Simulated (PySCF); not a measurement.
# CHI3 (iodoform) at CAM-B3LYP/def2-SVP (density fitting with def2-universal-jkfit, core potential)

Aim: the vertical ionisation energy of CHI3 (iodoform) at CAM-B3LYP/def2-SVP (density fitting with def2-universal-jkfit, core potential), from 2 runs. Input form: a Python script.

The results are computed with PySCF 2.14.0.

2 further runs of the same task are left out: 2 that didn't finish.

### Step 1. The system as given

The species is CHI3 (5 atoms), meant as a singlet with charge 0. SMILES: `IC(I)I`. Geometry: relaxed at GFN2-xTB.

Bond lengths: I1–C2 2.155 Å, C2–I3 2.155 Å, C2–I4 2.155 Å, C2–H5 1.084 Å. Angles: I1–C2–I3 112.0°, I1–C2–I4 112.0°, I3–C2–I4 112.0°, I1–C2–H5 106.8°, I3–C2–H5 106.8°, I4–C2–H5 106.8°.

### Step 2. The energy at CAM-B3LYP/def2-SVP (density fitting with def2-universal-jkfit, core potential)

input.py reads:

```python
from pyscf import gto, dft

molecule = gto.Mole()
molecule.atom = [
    ('I', (-0.700680, 1.382270, 1.438350)),
    ('C', (0.072010, 0.092420, -0.105080)),
    ('I', (1.562030, -1.267710, 0.651850)),
    ('I', (-1.501260, -0.937440, -1.157370)),
    ('H', (0.567890, 0.730460, -0.827750)),
]
molecule.max_memory = 1860
molecule.spin = 0
molecule.verbose = 4
molecule.basis = 'def2-svp'
molecule.ecp = {'I': 'def2-svp'}
molecule.build()

calc0 = dft.RKS(molecule, xc='cam-b3lyp')
calc0 = calc0.density_fit(auxbasis='def2-universal-jkfit')
calc0.grids.level = 4
calc0.conv_tol = 1e-10
calc0.kernel()
if not calc0.converged:
    calc0 = calc0.newton().run(calc0.mo_coeff, calc0.mo_occ)

e_final = calc0.e_tot
print('E(%s) = %.9f' % ('CAM-B3LYP', e_final))
```

On the command line:

```sh
$ OMP_NUM_THREADS=1 python input.py
```

Output:

```text
PySCF version 2.14.0

[INPUT] num. atoms = 5
[INPUT] num. electrons = 82
[INPUT] charge = 0
[INPUT] spin (= nelec alpha-beta = 2S) = 0
[INPUT] symmetry False subgroup None
[INPUT] Mole.unit = angstrom
[INPUT] Symbol           X                Y                Z      unit          X                Y                Z       unit  Magmom
[INPUT]  1 I     -0.700680000000   1.382270000000   1.438350000000 AA   -1.324093300960   2.612111730203   2.718087571268 Bohr   0.0
[INPUT]  2 C      0.072010000000   0.092420000000  -0.105080000000 AA    0.136079178230   0.174648488432  -0.198572421169 Bohr   0.0
[INPUT]  3 I      1.562030000000  -1.267710000000   0.651850000000 AA    2.951808898354  -2.395624705372   1.231817974298 Bohr   0.0
[INPUT]  4 I     -1.501260000000  -0.937440000000  -1.157370000000 AA   -2.836970241765  -1.771504858212  -2.187112324788 Bohr   0.0
[INPUT]  5 H      0.567890000000   0.730460000000  -0.827750000000 AA    1.073156568879   1.380369344950  -1.564220799609 Bohr   0.0

nuclear repulsion = 406.003478165513
number of shells = 39
number of NR pGTOs = 214
number of NR cGTOs = 97
basis = def2-svp
ecp = {'I': 'def2-svp'}

******** <class 'pyscf.df.df_jk.DFRKS'> ********
method = DFRKS
initial guess = minao
damping factor = 0
level_shift factor = 0
DIIS = <class 'pyscf.scf.diis.CDIIS'>
diis_start_cycle = 1
diis_space = 8
diis_damp = 0
SCF conv_tol = 1e-10
SCF conv_tol_grad = None
SCF max_cycles = 50
direct_scf = False
XC library pyscf.dft.libxc version 7.0.0
    S. Lehtola, C. Steigemann, M. J.T. Oliveira, and M. A.L. Marques.,  SoftwareX 7, 1–5 (2018)
XC functionals = cam-b3lyp
    T. Yanai, D. P. Tew, and N. C. Handy.,  Chem. Phys. Lett. 393, 51 (2004)
radial grids:
    Treutler-Ahlrichs [JCP 102, 346 (1995); DOI:10.1063/1.469408] (M4) radial grids

becke partition: Becke, JCP 88, 2547 (1988); DOI:10.1063/1.454033
pruning grids: <function nwchem_prune>
grids dens level: 4
symmetrized grids: False
atomic radii adjust function: <function treutler_atomic_radii_adjust>
small_rho_cutoff = 0
Set gradient conv threshold to 1e-05
Initial guess from minao.
tot grids = 139080
******** <class 'pyscf.df.df.DF'> ********
auxbasis = def2-universal-jkfit
Create RSH-DF object <pyscf.df.df.DF object> for omega=0.33
******** <class 'pyscf.df.df.DF'> ********
auxbasis = auxmol.basis = def2-universal-jkfit
init E= -836.998006295677
  HOMO = -1.62536628172728  LUMO = -1.44147880348  gap/eV = 5.00383
cycle= 1 E= -928.098570157301  delta_E= -91.1  |g|= 4.69  |ddm|= 13.9
  HOMO = -0.0422175087461358  LUMO = -0.0275723484809394  gap/eV = 0.39852
cycle= 2 E= -927.75416055086  delta_E= 0.344  |g|= 3.88  |ddm|= 15.3
  HOMO = -0.145152058392931  LUMO = 0.050225213436832  gap/eV = 5.31649
cycle= 3 E= -930.751052303705  delta_E=   -3  |g|= 1.62  |ddm|= 12.1
  HOMO = -0.305365447743682  LUMO = -0.140741583042004  gap/eV = 4.47964
cycle= 4 E= -931.635228351265  delta_E= -0.884  |g|= 0.588  |ddm|= 2.19
  HOMO = -0.296339805243999  LUMO = -0.0570091942184039  gap/eV = 6.51252
cycle= 5 E= -931.725955911768  delta_E= -0.0907  |g|= 0.11  |ddm|= 0.628
  HOMO = -0.308107249234512  LUMO = -0.0597355975470624  gap/eV = 6.75854
cycle= 6 E= -931.729737546073  delta_E= -0.00378  |g|= 0.0411  |ddm|= 0.19
  HOMO = -0.308231098117044  LUMO = -0.0571593965505528  gap/eV = 6.83201
cycle= 7 E= -931.730277001095  delta_E= -0.000539  |g|= 0.00622  |ddm|= 0.0535
  HOMO = -0.307578867613366  LUMO = -0.0566958223317737  gap/eV = 6.82688
cycle= 8 E= -931.730308567168  delta_E= -3.16e-05  |g|= 0.00154  |ddm|= 0.024
  HOMO = -0.307596327780574  LUMO = -0.0567474418224005  gap/eV = 6.82595
cycle= 9 E= -931.730311383834  delta_E= -2.82e-06  |g|= 0.000399  |ddm|= 0.00751
  HOMO = -0.307597166900791  LUMO = -0.0567700174958148  gap/eV = 6.82535
cycle= 10 E= -931.730311638755  delta_E= -2.55e-07  |g|= 0.000122  |ddm|= 0.00261
  HOMO = -0.307598546279115  LUMO = -0.0567615097073979  gap/eV = 6.82562
cycle= 11 E= -931.730311652767  delta_E= -1.4e-08  |g|= 2.43e-05  |ddm|= 0.000596
  HOMO = -0.307597894259226  LUMO = -0.0567600687670211  gap/eV = 6.82564
cycle= 12 E= -931.730311653347  delta_E= -5.8e-10  |g|= 4.25e-06  |ddm|= 0.000104
  HOMO = -0.307598086405207  LUMO = -0.0567604082247932  gap/eV = 6.82564
cycle= 13 E= -931.730311653365  delta_E= -1.82e-11  |g|= 1.39e-06  |ddm|= 1.97e-05
  HOMO = -0.307598053776571  LUMO = -0.0567603561080574  gap/eV = 6.82564
Extra cycle  E= -931.730311653371  delta_E= -5.91e-12  |g|= 9.32e-07  |ddm|= 4.34e-06
converged SCF energy = -931.730311653371
E(CAM-B3LYP) = -931.730311653
```

It took 21 s on 1 thread of Arm Neoverse V1, shared host; peak memory 0.47 GiB.

### Step 3. The doublet cation, same level

calc.py reads:

```python
from pyscf import gto, dft

mol = gto.Mole()
mol.atom = [
    ('I', (-0.700680, 1.382270, 1.438350)),
    ('C', (0.072010, 0.092420, -0.105080)),
    ('I', (1.562030, -1.267710, 0.651850)),
    ('I', (-1.501260, -0.937440, -1.157370)),
    ('H', (0.567890, 0.730460, -0.827750)),
]
mol.verbose = 3
mol.spin = 1
mol.charge = 1
mol.max_memory = 1860
mol.basis = 'def2-svp'
mol.ecp = {'I': 'def2-svp'}
mol.build()

mf = dft.UKS(mol)
mf.xc = 'cam-b3lyp'
mf = mf.density_fit(auxbasis='def2-universal-jkfit')
mf.grids.level = 4
mf.conv_tol = 1e-10
mf.kernel()
if not mf.converged:
    mf = mf.newton().run(mf.mo_coeff, mf.mo_occ)

e_final = mf.e_tot
print(f'total energy: {e_final:.8f} hartree')
```

On the command line:

```sh
$ OMP_NUM_THREADS=1 python calc.py
```

Output:

```text
WARN: HOMO -0.268114432164219 >= LUMO -0.268052236407785

converged SCF energy = -931.388862448488  <S^2> = 0.75374741  2S+1 = 2.0037439
total energy: -931.38886245 hartree
```

Run time: 62 s. Hardware: 1 thread of Arm Neoverse V1, shared host; peak memory 0.48 GiB.

### Step 4. What came out

Level: CAM-B3LYP/def2-SVP (density fitting with def2-universal-jkfit, core potential).

| quantity | value |
| --- | --- |
| singlet CHI3: total energy | -931.73031 Eh |
| singlet CHI3: dipole moment | 0.58 D |
| singlet CHI3: HOMO energy | -8.37 eV |
| singlet CHI3: LUMO energy | -1.54 eV |
| singlet CHI3: HOMO–LUMO gap | 6.83 eV |
| doublet cation: total energy | -931.38886 Eh |
| doublet cation: HOMO energy (highest over α and β) | -13.53 eV |
| doublet cation: LUMO energy (lowest over α and β) | -10.21 eV |
| doublet cation: ⟨S²⟩ | 0.754 |
| vertical ionisation energy (to the doublet cation) | 9.291 eV |

The vertical ionisation energy comes to 9.29 eV (214 kcal/mol). The negative HOMO energy of the first species, 8.37 eV, lies 0.92 eV below that difference. Mulliken charges (singlet CHI3) run from -0.45 on C2 to +0.17 on H5; they depend strongly on the basis. Mulliken charges (doublet cation) run from -0.51 on C2 to +0.43 on I1.
